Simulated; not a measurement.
**TaGa3: convergence with k mesh**

Crystal: TaGa3.

```xyz
4
Lattice="-1.8950 1.8950 4.4700 1.8950 -1.8950 4.4700 1.8950 1.8950 -4.4700" Properties=species:S:1:pos:R:3 pbc="T T T"
Ta    0.0140    0.0000    0.0225
Ga    1.9119   -0.0172    2.2203
Ga   -0.0016    1.8729    2.2239
Ga   -0.0179    0.0464    4.5027
```

The cell isn't the ideal one: atoms moved at random, drawn with an rms of 0.05 Å.

- Program: an electronic-structure code
- Task: convergence study
- Functional: PBE
- Potentials or basis: built-in PAW
- Cutoff: 420 eV (not typed: the program's choice for these potentials)
- k mesh: 3 × 3 × 3
- Occupations: gaussian, width 0.05 eV
- Spin: no spin polarisation

These are the settings of the first run; the series varies k mesh, with any setting tied to it.

Hardware: 2 threads of Intel(R) Xeon(R) Platinum 8375C CPU @ 2.90GHz (Ice Lake), with other jobs on the host.

**Question.** The values tried are 3 × 3 × 3, 3 × 3 × 4, 4 × 4 × 5, 5 × 5 × 6, 6 × 6 × 7, 7 × 7 × 9, 9 × 9 × 11, 11 × 11 × 14, 13 × 13 × 16, loosest first. From which on does the pressure stay within 0.1 GPa of the tightest run that finished?

**Answer.** From 6 × 6 × 7 on.

| k mesh | energy less the tightest run, at zero smearing (meV/atom) | pressure (GPa) | largest force (eV/Å) | SCF cycles | CPU time (s) | peak memory (GiB) |
| --- | --- | --- | --- | --- | --- | --- |
| 3 × 3 × 3 | 70.00 | 2.75 | 0.591 | 7 | 2.9 | 0.36 |
| 3 × 3 × 4 | 21.50 | 1.11 | 0.594 | 7 | 3.8 | 0.36 |
| 4 × 4 × 5 | -6.77 | 0.79 | 0.596 | 6 | 6.3 | 0.39 |
| 5 × 5 × 6 | -0.64 | 0.77 | 0.593 | 6 | 12 | 0.43 |
| 6 × 6 × 7 | 0.43 | 0.49 | 0.593 | 6 | 16 | 0.51 |
| 7 × 7 × 9 | 0.18 | 0.47 | 0.593 | 6 | 28 | 0.63 |
| 9 × 9 × 11 | 0.12 | 0.47 | 0.594 | 6 | 57 | 0.94 |
| 11 × 11 × 14 | 0.25 | 0.46 | 0.596 | 6 | 110 | 1.5 |
| 13 × 13 × 16 | 0.00 | 0.49 | 0.596 | 6 | 190 | 2.1 |

Against the tightest run, the energy stays within 1 meV/atom from 5 × 5 × 6 on; the largest force stays within 0.005 eV/Å from 3 × 3 × 4 on. Meshes of other sizes hit other points, so gaps and Fermi surfaces needn't settle smoothly. The tightest run that finished is the yardstick and may itself not be fully converged.

Spin-orbit coupling is left out, which matters for the levels of Ta.
